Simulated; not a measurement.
# Al2Cu: element swaps in one structure

The structure type of Al2Cu is kept and its elements are changed: Cu → Zn. Wanted are volume, gap and formation energy of each.

Computed with an electronic-structure code (DFT PBE, scalar-relativistic, plane waves, PAW, unless a step's input says otherwise).

1 further run of the same task is left out (set aside as unsound or not needed).

**1. The structure to begin with**

The structure is tetragonal, space group I4/mcm (No. 140). Conventional cell: a = 6.052 Å, b = 6.052 Å, c = 4.883 Å, α = 90.00°, β = 90.00°, γ = 90.00°. Al (site symmetry m2m) is surrounded by 4 Cu at 2.58 Å and 3 Al at 2.72 to 2.90 Å. Cu (site symmetry 422) is surrounded by 2 Cu at 2.44 Å and 8 Al at 2.58 Å.

Coordinates:

```
Al Cu
1.0
    -3.02624    3.02624    2.44144
     3.02624   -3.02624    2.44144
     3.02624    3.02624   -2.44144
Al Cu
4 2
Direct
  0.84131 0.65869 0.50000
  0.65869 0.15869 0.81739
  0.34131 0.84131 0.18261
  0.15869 0.34131 0.50000
  0.25000 0.25000 0.00000
  0.75000 0.75000 0.00000
```

It goes back to an entry of the Materials Project.

It is the result of an earlier relaxation at this level (volume 14.91 Å³/atom; gap on the mesh: none (metal)).

**2. Swap Cu → Zn**

Al2Zn starts from the relaxed positions of Al2Cu, with all lengths scaled by 0.982, a guess from tabulated radii.

**3. A first look at the start (Al2Zn)**

input.yaml

```yaml
crystal:
  lattice:
    - [-2.9722024812, 2.9722024812, 2.3978448314]
    - [2.9722024812, -2.9722024812, 2.3978448314]
    - [2.9722024812, 2.9722024812, -2.3978448314]
  atoms:
    - { symbol: Al, position: [0.8413053793, 0.6586946207, 0.5] }
    - { symbol: Al, position: [0.6586946207, 0.1586946207, 0.8173892414] }
    - { symbol: Al, position: [0.3413053793, 0.8413053793, 0.1826107586] }
    - { symbol: Al, position: [0.1586946207, 0.3413053793, 0.5] }
    - { symbol: Zn, position: [0.25, 0.25, 0.0] }
    - { symbol: Zn, position: [0.75, 0.75, 0.0] }
basis:
  ecutwfc: 420
kpoints:
  mp_grid: { grid: [6, 6, 6] }
hamiltonian:
  xc: pbe
scf:
  occupations: { method: gaussian, width: 0.1 }
output:
  forces: true
  stress: true
  eigenvalues: true
```

The run is started by

```bash
$ dft run input.yaml --threads 1 --pin off --max-ram 2560MiB --backend cpu --events-out ev --progress --plain --runs-dir out
```

Standard output (excerpt; [...] marks lines left out):

```text
[...]
SCF converged after 6 iterations
Free energy (F): -8786.766681 eV
[...]
E sigma→0 (E₀):  -8786.756572 eV
Entropy (-TS):   -0.020217 eV (-3.370 meV/atom)
Fermi energy:    10.762286 eV
[...]
--- Forces (eV/Å), atoms counted from 1 ---
  atom   1  Al    -0.45786238     0.45786238     0.00000000
  atom   2  Al    -0.45786238    -0.45786238     0.00000000
  atom   3  Al     0.45786238     0.45786238     0.00000000
  atom   4  Al     0.45786238    -0.45786238     0.00000000
  atom   5  Zn     0.00000000    -0.00000000     0.00000000
  atom   6  Zn     0.00000000     0.00000000     0.00000000
[...]
--- Stress (GPa, compression-positive) ---
       16.920472       0.000000       0.000000
        0.000000      16.920472      -0.000000
       -0.000000       0.000000      18.316892
  P = ⅓ Tr σ = 17.3859 GPa (173.859 kbar)
--- Band table (eV; the first three rows and the last of 30) ---
  k-point 0: bands = ["-1.4251", "1.2601", "1.4436", "1.4436", "1.7028", "2.0493", "2.2055", "2.2844", "2.6214", "2.6214", "2.6869", "6.6828", "6.6828", "7.4502", "7.5548", "8.2873", "8.6169", "8.6169", "9.9534", "10.0490", "10.0499", "10.9177", "10.9177", "15.3740"]
[...]
```

Wall time 7.4 s (1 thread of Arm Neoverse N1, shared host); peak memory 0.36 GiB.

The probe gives pressure 17.4 GPa, largest force 0.65 eV/Å, gap on this mesh none (metal). Stress or forces are large, so a loose relaxation on a coarse mesh comes first.

**4. A loose first relaxation (Al2Zn)**

input.yaml, as its differences from that of step 3:

```diff
@@ -24 +24,6 @@
   eigenvalues: true
+relax:
+  adjacent_minimum: "off"
+  f_tol: 0.05
+  max_steps: 60
+  cell: { stress_tol: 0.5 }
```

The run is started by

```bash
$ dft run input.yaml --threads 1 --pin off --max-ram 2560MiB --backend cpu --events-out ev --progress --plain --runs-dir out
```

Standard output:

```text
Warning: RAYON_NUM_THREADS=1 ignored (pool sized by the plan → 1); use --threads N
Engine: dft, aarch64-unknown-linux-gnu
Pseudopotentials: kind: paw
Pseudopotential: Al, paw, valence charge 3, recommended cutoff 420 eV (normal), Al.paw
Pseudopotential: Zn, paw, valence charge 12, recommended cutoff 420 eV (normal), Zn.paw
Functional definition: PBE
  parameter kappa = 0.804
  parameter beta = 0.06672455060314922
  exchange = pbe_x(kappa = kappa, mu = beta*pi^2/3)
  correlation = pbe_c(beta = beta)
Crystal: 6 atoms, lattice volume = 84.730 Å³
Basis set: ecut = 420 eV, 1621 PW (Γ), exchange–correlation on 72×72×72 points (8 copies of the dense FFT grid, shifted against one another)
Bands: 24, of which v1, the nominal top of the filled ones, is band 18 counted from 1 (17 counted from 0)
Symmetry: 16 space group operations
Space group: I4/mcm (ITA 140), of the structure as read, at distance tolerance 4.4e-5 Å
k-points: 30 of 216
Non-local potential: Al, projectors of the file, l = 0: 2, l = 1: 2, l = 2: 1
Non-local potential: Zn, projectors of the file, l = 0: 2, l = 1: 2, l = 2: 3, l = 3: 1
PAW form: soft (Blöchl's): semilocal exchange-correlation on the pseudo side does not see the compensation charge
PAW one-centre angular grid: Al, 110 points (default); XC on 64 Gauss nodes
PAW one-centre angular grid: Zn, 590 points (default); XC on 64 Gauss nodes
Initial density: superposition of atomic densities (neutral atoms: chi_scale 0, normalization atom), corrected by the library's trained network
Initial wavefunctions: pseudopotential atomic-orbital guess
Functional: x = pbe(κ = 0.804, μ = 0.2195149727645171), c = pbe(β = 0.06672455060314922)
SCF iter   1: F=—  HF=-8786.766270 eV  |F-HF|=—  |Δ(HF+E_count)|=         —  Δρ=1.46e-3  dr2=1.92e-3  ethr=1.77e-3  ⟨swp⟩=7.9  Hψ=4291  notcnv=0  defer=1
preconditioner: auto → Kerker (q_TF=auto, 2.366 Å⁻¹)  [metal: Δε(μ)=0.003 eV  Ē_g=9.748 eV  σ=0.100 eV  W_gap=0.02  n_scr=16 (ndim 8)  ℏωp=24.2 eV  f_vac=0.000  D(μ)=4.03/eV (n_scr^D=34)]
SCF iter   2: F=—  HF=-8786.766650 eV  |F-HF|=—  |Δ(HF+E_count)|=   3.80e-4  Δρ=8.89e-4  dr2=6.63e-4  ethr=5.33e-6  ⟨swp⟩=1.9  Hψ=1209  notcnv=0  defer=1
SCF iter   3: F=—  HF=-8786.766751 eV  |F-HF|=—  |Δ(HF+E_count)|=   1.01e-4  Δρ=4.98e-4  dr2=1.14e-4  ethr=1.84e-6  ⟨swp⟩=2.0  Hψ=1196  notcnv=0  defer=1
SCF iter   4: F=—  HF=-8786.766694 eV  |F-HF|=—  |Δ(HF+E_count)|=   5.75e-5  Δρ=8.12e-5  dr2=8.57e-6  ethr=3.17e-7  ⟨swp⟩=2.0  Hψ=1110  notcnv=0  defer=1
SCF iter   5: F=—  HF=-8786.766681 eV  |F-HF|=—  |Δ(HF+E_count)|=   1.30e-5  Δρ=3.96e-5  dr2=1.01e-6  ethr=2.38e-8  ⟨swp⟩=2.8  Hψ=1252  notcnv=0  defer=1
SCF iter   6: F=-8786.766681 eV  HF=-8786.766681 eV  |F-HF|=8.68e-8  |Δ(HF+E_count)|=   3.22e-7  Δρ=1.33e-5  dr2=9.91e-8  ethr=2.78e-10  ⟨swp⟩=6.4  Hψ=3665  notcnv=0
SCF 1 converged in 6 iterations: F = -8786.766681 eV  dr2 = 9.91e-8
relax step   1: F+E_penalty+E_count = -8786.76668105 eV  Δ(F+E_penalty+E_count) = +0.000e0 eV  max|allowed force component| = 4.579e-1 eV/Å  Δτ_max = 0.0000 Å  P = +17.386 GPa  Ω = 84.730 Å³  (6 SCF iters, dr2 threshold 1.00e-7 eV, accepted)
Crystal: 6 atoms, lattice volume = 93.769 Å³
Basis set: ecut = 420 eV, 1857 PW (Γ), exchange–correlation on 72×72×72 points (8 copies of the dense FFT grid, shifted against one another)
Initial density: handed on by an earlier stage of this run
Initial wavefunctions: those handed on with the density
iter 1 solved again at ethr=4.42e-4 eV; its pass at ethr=3.10e-3 eV (dr2=1.59e-1 eV) is discarded
SCF iter   1: F=—  HF=-8787.471491 eV  |F-HF|=—  |Δ(HF+E_count)|=         —  Δρ=1.48e-2  dr2=1.57e-1  ethr=4.42e-4  ⟨swp⟩=1.0  Hψ=5197  notcnv=0
preconditioner: auto → Kerker (q_TF=auto, 2.326 Å⁻¹)  [metal: Δε(μ)=0.028 eV  Ē_g=9.411 eV  σ=0.100 eV  W_gap=0.16  n_scr=16 (ndim 8)  ℏωp=23.0 eV  f_vac=0.000  D(μ)=4.62/eV (n_scr^D=46)]
SCF iter   2: F=—  HF=-8787.432968 eV  |F-HF|=—  |Δ(HF+E_count)|=   3.85e-2  Δρ=3.20e-3  dr2=5.42e-3  ethr=4.37e-4  ⟨swp⟩=2.2  Hψ=1412  notcnv=0
SCF iter   3: F=—  HF=-8787.422967 eV  |F-HF|=—  |Δ(HF+E_count)|=   1.00e-2  Δρ=3.17e-3  dr2=9.75e-3  ethr=1.51e-5  ⟨swp⟩=2.0  Hψ=1485  notcnv=0  defer=5
SCF iter   4: F=—  HF=-8787.419889 eV  |F-HF|=—  |Δ(HF+E_count)|=   3.08e-3  Δρ=1.06e-3  dr2=1.18e-3  ethr=1.51e-5  ⟨swp⟩=2.4  Hψ=1121  notcnv=0  defer=5
SCF iter   5: F=—  HF=-8787.419643 eV  |F-HF|=—  |Δ(HF+E_count)|=   2.46e-4  Δρ=3.09e-4  dr2=9.67e-5  ethr=3.29e-6  ⟨swp⟩=2.0  Hψ=1052  notcnv=0  defer=5
SCF iter   6: F=—  HF=-8787.419623 eV  |F-HF|=—  |Δ(HF+E_count)|=   2.02e-5  Δρ=5.06e-5  dr2=2.47e-6  ethr=2.69e-7  ⟨swp⟩=2.1  Hψ=1164  notcnv=0  defer=5
SCF iter   7: F=-8787.419622 eV  HF=-8787.419622 eV  |F-HF|=1.92e-8  |Δ(HF+E_count)|=   1.07e-6  Δρ=5.40e-6  dr2=2.73e-8  ethr=1.67e-9  ⟨swp⟩=8.3  Hψ=4003  notcnv=0
SCF 2 converged in 7 iterations: F = -8787.419622 eV  dr2 = 2.73e-8
relax step   2: F+E_penalty+E_count = -8787.41962180 eV  Δ(F+E_penalty+E_count) = -6.529e-1 eV  max|allowed force component| = 2.156e-1 eV/Å  Δτ_max = 0.0278 Å  P = +5.177 GPa  Ω = 93.769 Å³  energy of the carried Pulay correction = -5.278e-3 eV  (7 SCF iters, dr2 threshold 6.00e-7 eV, accepted)
Crystal: 6 atoms, lattice volume = 98.122 Å³
Basis set: ecut = 420 eV, 1929 PW (Γ), exchange–correlation on 72×72×72 points (8 copies of the dense FFT grid, shifted against one another)
iter 1 solved again at ethr=7.39e-5 eV; its pass at ethr=3.10e-3 eV (dr2=2.66e-2 eV) is discarded
SCF iter   1: F=—  HF=-8787.534644 eV  |F-HF|=—  |Δ(HF+E_count)|=         —  Δρ=6.24e-3  dr2=2.73e-2  ethr=7.39e-5  ⟨swp⟩=1.7  Hψ=4983  notcnv=0
preconditioner: auto → Kerker (q_TF=auto, 2.308 Å⁻¹)  [metal: Δε(μ)=0.090 eV  Ē_g=8.995 eV  σ=0.100 eV  W_gap=0.44  n_scr=16 (ndim 8)  ℏωp=22.5 eV  f_vac=0.000  D(μ)=4.02/eV (n_scr^D=34)]
SCF iter   2: F=—  HF=-8787.528173 eV  |F-HF|=—  |Δ(HF+E_count)|=   6.47e-3  Δρ=1.40e-3  dr2=1.49e-3  ethr=7.39e-5  ⟨swp⟩=2.2  Hψ=1242  notcnv=0
SCF iter   3: F=—  HF=-8787.526421 eV  |F-HF|=—  |Δ(HF+E_count)|=   1.75e-3  Δρ=1.39e-3  dr2=1.80e-3  ethr=4.13e-6  ⟨swp⟩=2.0  Hψ=1321  notcnv=0
SCF iter   4: F=—  HF=-8787.525854 eV  |F-HF|=—  |Δ(HF+E_count)|=   5.67e-4  Δρ=4.35e-4  dr2=2.00e-4  ethr=4.13e-6  ⟨swp⟩=2.4  Hψ=1086  notcnv=0
SCF iter   5: F=—  HF=-8787.525839 eV  |F-HF|=—  |Δ(HF+E_count)|=   1.51e-5  Δρ=9.95e-5  dr2=1.07e-5  ethr=5.56e-7  ⟨swp⟩=2.0  Hψ=1179  notcnv=0
SCF iter   6: F=-8787.525837 eV  HF=-8787.525837 eV  |F-HF|=1.50e-7  |Δ(HF+E_count)|=   2.14e-6  Δρ=2.19e-5  dr2=3.69e-7  ethr=1.67e-9  ⟨swp⟩=6.5  Hψ=4318  notcnv=0
SCF 3 converged in 6 iterations: F = -8787.525837 eV  dr2 = 3.69e-7
relax step   3: F+E_penalty+E_count = -8787.52583690 eV  Δ(F+E_penalty+E_count) = -1.062e-1 eV  max|allowed force component| = 2.568e-2 eV/Å  Δτ_max = 0.0328 Å  P = +1.196 GPa  Ω = 98.122 Å³  energy of the carried Pulay correction = -7.635e-3 eV  (6 SCF iters, dr2 threshold 6.00e-7 eV, accepted)
[... 11 lines left out ...]
relax step   4: F+E_penalty+E_count = -8787.54291061 eV  Δ(F+E_penalty+E_count) = -1.707e-2 eV  max|allowed force component| = 8.088e-3 eV/Å  Δτ_max = 0.0071 Å  P = -0.353 GPa  Ω = 100.132 Å³  energy of the carried Pulay correction = -8.686e-3 eV  (6 SCF iters, dr2 threshold 6.00e-7 eV, accepted)
[... 11 lines left out ...]
relax step   5: F+E_penalty+E_count = -8787.52573046 eV  Δ(F+E_penalty+E_count) = +1.718e-2 eV  max|allowed force component| = 3.177e-2 eV/Å  Δτ_max = 0.0146 Å  P = -2.119 GPa  Ω = 103.272 Å³  energy of the carried Pulay correction = -1.028e-2 eV  (6 SCF iters, dr2 threshold 6.00e-7 eV, rejected (line search))
[... 12 lines left out ...]
relax step   6: F+E_penalty+E_count = -8787.55480834 eV  Δ(F+E_penalty+E_count) = -1.190e-2 eV  max|allowed force component| = 2.338e-2 eV/Å  Δτ_max = 0.0037 Å  P = -0.586 GPa  Ω = 100.552 Å³  energy of the carried Pulay correction = -8.903e-3 eV  (7 SCF iters, accepted)
[... 11 lines left out ...]
relax step   7: F+E_penalty+E_count = -8787.55169512 eV  Δ(F+E_penalty+E_count) = +3.113e-3 eV  max|allowed force component| = 8.039e-3 eV/Å  Δτ_max = 0.0012 Å  P = -0.412 GPa  Ω = 100.638 Å³  energy of the carried Pulay correction = -8.947e-3 eV  (6 SCF iters, dr2 threshold 6.00e-7 eV, rejected (line search))
[... 10 lines left out ...]
relax step   8: F+E_penalty+E_count = -8787.56548042 eV  Δ(F+E_penalty+E_count) = -1.067e-2 eV  max|allowed force component| = 1.274e-2 eV/Å  Δτ_max = 0.0003 Å  P = -0.232 GPa  Ω = 100.160 Å³  energy of the carried Pulay correction = -8.701e-3 eV  (6 SCF iters, accepted)
[... 8 lines left out ...]
relax step   9: F+E_penalty+E_count = -8787.56611392 eV  Δ(F+E_penalty+E_count) = -6.335e-4 eV  max|allowed force component| = 2.388e-3 eV/Å  Δτ_max = 0.0014 Å  P = +0.016 GPa  Ω = 99.840 Å³  energy of the carried Pulay correction = -8.535e-3 eV  (4 SCF iters, dr2 threshold 6.00e-7 eV, accepted)
Initial wavefunctions: pseudopotential atomic-orbital guess (no wavefunctions were taken with the density)
iter 1 solved again at ethr=2.49e-7 eV; its pass at ethr=3.10e-3 eV (dr2=8.96e-5 eV) is discarded
SCF iter   1: F=—  HF=-8787.579543 eV  |F-HF|=—  |Δ(HF+E_count)|=         —  Δρ=1.11e-3  dr2=3.53e-5  ethr=2.49e-7  ⟨swp⟩=3.0  Hψ=5811  notcnv=0
preconditioner: auto → Kerker (q_TF=auto, 2.302 Å⁻¹)  [metal: Δε(μ)=0.075 eV  Ē_g=8.812 eV  σ=0.100 eV  W_gap=0.39  n_scr=16 (ndim 8)  ℏωp=22.3 eV  f_vac=0.000  D(μ)=1.95/eV (n_scr^D=12)]
SCF iter   2: F=—  HF=-8787.581617 eV  |F-HF|=—  |Δ(HF+E_count)|=   2.07e-3  Δρ=5.63e-4  dr2=9.80e-6  ethr=9.80e-8  ⟨swp⟩=1.0  Hψ=720  notcnv=0
SCF iter   3: F=—  HF=-8787.582349 eV  |F-HF|=—  |Δ(HF+E_count)|=   7.32e-4  Δρ=9.36e-6  dr2=7.22e-8  ethr=2.72e-8  ⟨swp⟩=2.0  Hψ=1255  notcnv=0
SCF iter   4: F=—  HF=-8787.582347 eV  |F-HF|=—  |Δ(HF+E_count)|=   1.62e-6  Δρ=4.39e-6  dr2=1.99e-8  ethr=1.67e-11  ⟨swp⟩=5.3  Hψ=2897  notcnv=0
SCF iter   5: F=—  HF=-8787.582347 eV  |F-HF|=—  |Δ(HF+E_count)|=   6.35e-9  Δρ=5.60e-6  dr2=1.63e-8  ethr=1.67e-11  ⟨swp⟩=4.6  Hψ=2623  notcnv=0
SCF iter   6: F=-8787.582347 eV  HF=-8787.582347 eV  |F-HF|=3.28e-9  |Δ(HF+E_count)|=   1.67e-9  Δρ=1.92e-6  dr2=2.00e-9  ethr=1.67e-11  ⟨swp⟩=3.0  Hψ=2773  notcnv=0
SCF 10 converged in 6 iterations: F = -8787.582347 eV  dr2 = 2.00e-9
relax step  10: F+E_penalty+E_count = -8787.58234745 eV  Δ(F+E_penalty+E_count) = -1.623e-2 eV  max|allowed force component| = 2.465e-3 eV/Å  Δτ_max = 0.0000 Å  P = +0.183 GPa  Ω = 99.840 Å³  stress off target by 2.02e-1 GPa  SCF on the basis re-selected at this cell (its energy is not comparable with the rows above)  (6 SCF iters)
basis re-selected at this cell: Δ(F+E_penalty+E_count) = -1.623e-2 eV, ΔP = +0.167 GPa vs the last step (what re-selecting the basis moved, of the pressure what is left beyond the Pulay correction that the steps carried, after the strain that the cell walked since its last selection, with what the two solves' SCF thresholds leave and, on support functions, any second-order correction that the steps lacked; it is no measure of the basis error at this ecutwfc). This SCF's stress stands 2.02e-1 GPa from its target on what of the cell is left free (relax.cell.stress_tol is 5.00e-1 GPa) and its largest allowed force component is 2.46e-3 eV/Å (relax.f_tol is 5.00e-2 eV/Å): within both
SCF converged after 6 iterations
Free energy (F): -8787.582347 eV
Harris-Foulkes:  -8787.582347 eV  (|F-HF|=3.28e-9)
Internal energy: -8787.572573 eV  (E = F + TS)
E sigma→0 (E₀):  -8787.577460 eV
Entropy (-TS):   -0.009775 eV (-1.629 meV/atom)
Fermi energy:    8.652330 eV
--- Per-component energies (eV) ---
  E_band       = 82.417105
  E_kinetic    = 350.635766
  E_local      = -4322.909719  (includes V_loc(G=0)·N_el)
  E_nonlocal   = 1256.442237
  E_hartree    = 1903.535608
  E_xc         = -434.927261
  E_vxc        = -221.852822  (∫ρ·V_xc dr)
  E_paw        = -5512.268107  (= ΣΔE_a)
  E_vpaw       = -786.972072  (= ΣTr[D̂ρ^β])
  E_aug_tail   = -0.000708  (compensation charges beyond the density's cutoff)
  E_ewald      = -2028.080389
  E_smearing   = -0.009775  (= −TS)
  E_closure    = -0.000000  (closes the sum)
  Σ components = -8787.582347   (vs F -8787.582347, Δ=0.00e0)
--- Forces (eV/Å), atoms counted from 1 ---
  atom   1  Al     0.00246450    -0.00246450    -0.00000000
  atom   2  Al     0.00246450     0.00246450    -0.00000000
  atom   3  Al    -0.00246450    -0.00246450     0.00000000
  atom   4  Al    -0.00246450     0.00246450    -0.00000000
  atom   5  Zn     0.00000000    -0.00000000     0.00000000
  atom   6  Zn     0.00000000     0.00000000     0.00000000
  max |Σ_I F_I| component: 1.73e-17 eV/Å
--- Stress (GPa, compression-positive) ---
        0.201824       0.000000       0.000000
        0.000000       0.201824      -0.000000
       -0.000000      -0.000000       0.144715
  P = ⅓ Tr σ = 0.1828 GPa (1.828 kbar)
--- Band table (eV; the first three rows and the last of 30) ---
  k-point 0: bands = ["-2.1972", "-0.0961", "0.1813", "0.1813", "0.4345", "0.6492", "0.8148", "0.8734", "1.1705", "1.1705", "1.2311", "4.9634", "4.9634", "5.0108", "6.1163", "6.4566", "7.3419", "7.3419", "7.8489", "7.8900", "8.4162", "8.9556", "8.9556", "12.3387"]
  k-point 1: bands = ["-2.0019", "-0.0951", "0.1759", "0.1982", "0.4446", "0.6326", "0.8214", "0.8627", "1.1701", "1.1705", "1.2126", "3.0558", "5.1677", "5.6641", "6.0880", "6.5960", "6.9138", "7.3614", "7.8328", "9.0047", "9.2620", "9.6731", "9.7687", "10.3646"]
  k-point 2: bands = ["-1.4423", "-0.0918", "0.1650", "0.2333", "0.4261", "0.6006", "0.8351", "0.8384", "1.1693", "1.1705", "1.1795", "1.3884", "5.5690", "5.7408", "6.0066", "6.1117", "6.5110", "6.9074", "8.4835", "8.7098", "10.7004", "10.8550", "10.9271", "11.2574"]
  k-point 29: bands = ["-0.3640", "0.2434", "0.2434", "0.2436", "0.6859", "0.7989", "0.8562", "1.0305", "1.1689", "1.1689", "1.2805", "1.6539", "1.6539", "2.3623", "4.0217", "4.6470", "10.0758", "10.7806", "10.7806", "11.2001", "11.8882", "11.9916", "12.0645", "12.0645"]
--- Relaxed structure (9 steps of the walk, 7 accepted, 1 SCFs on fresh bases) ---
  F+E_penalty+E_count = -8787.58234745 eV   max|allowed force component| = 2.465e-3 eV/Å   (the final SCF, on the basis selected at the relaxed cell)
  cell:  # Å, volume = 99.8399 Å³
    - [-3.2015883194067416, 3.2015883194067416, 2.4350790687231054]
    - [3.2015883194067416, -3.2015883194067416, 2.4350790687231054]
    - [3.2015883194067416, 3.2015883194067416, -2.4350790687231054]
  atoms:
    - { symbol: Al, position: [0.8495908302271404, 0.6504091697728593, 0.5] }
    - { symbol: Al, position: [0.6504091697728595, 0.15040916977285948, 0.8008183395457189] }
    - { symbol: Al, position: [0.34959083022714044, 0.8495908302271404, 0.19918166045428112] }
    - { symbol: Al, position: [0.15040916977285945, 0.3495908302271405, 0.49999999999999994] }
    - { symbol: Zn, position: [0.25, 0.25, -8.215165884770329e-19] }
    - { symbol: Zn, position: [0.7499999999999999, 0.7499999999999999, -8.215165884770328e-19] }
```

Wall time 87 s (1 thread of Arm Neoverse N1, shared host); peak memory 0.38 GiB.

Relaxation path:

```csv
step,E - E(step 1) (eV/cell),largest force component (eV/Å),pressure (GPa),volume (Å³)
1,0.0000,0.4579,17.39,84.73
2,-0.6529,0.2156,5.18,93.77
3,-0.7592,0.0257,1.20,98.12
4,-0.7762,0.0081,-0.35,100.13
5,-0.7590,0.0318,-2.12,103.27
6,-0.7881,0.0234,-0.59,100.55
7,-0.7850,0.0080,-0.41,100.64
8,-0.7988,0.0127,-0.23,100.16
9,-0.7994,0.0024,0.02,99.84
10,-0.8157,0.0025,0.18,99.84
```

Step 1 is the start. Step 10 repeats the geometry before it on a plane-wave basis chosen anew for that cell, so its energy need not be comparable with the rows above. Steps 5, 7 were tried and not accepted.

Lengths and angles in the start's conventional setting:

|  | before | after | change |
| --- | --- | --- | --- |
| a (Å) | 5.944 | 6.403 | +7.7 % |
| b (Å) | 5.944 | 6.403 | +7.7 % |
| c (Å) | 4.796 | 4.870 | +1.6 % |
| volume (Å³/atom) | 14.12 | 16.64 | +17.8 % |
| shortest distance (Å) | 2.398 | 2.435 | +1.6 % |
| space group (0.01 Å) | I4/mcm | I4/mcm | same |

Forces and stress were held to the start's 16 operations: a distortion of lower symmetry was not tested.

[end of part 1 of 2]
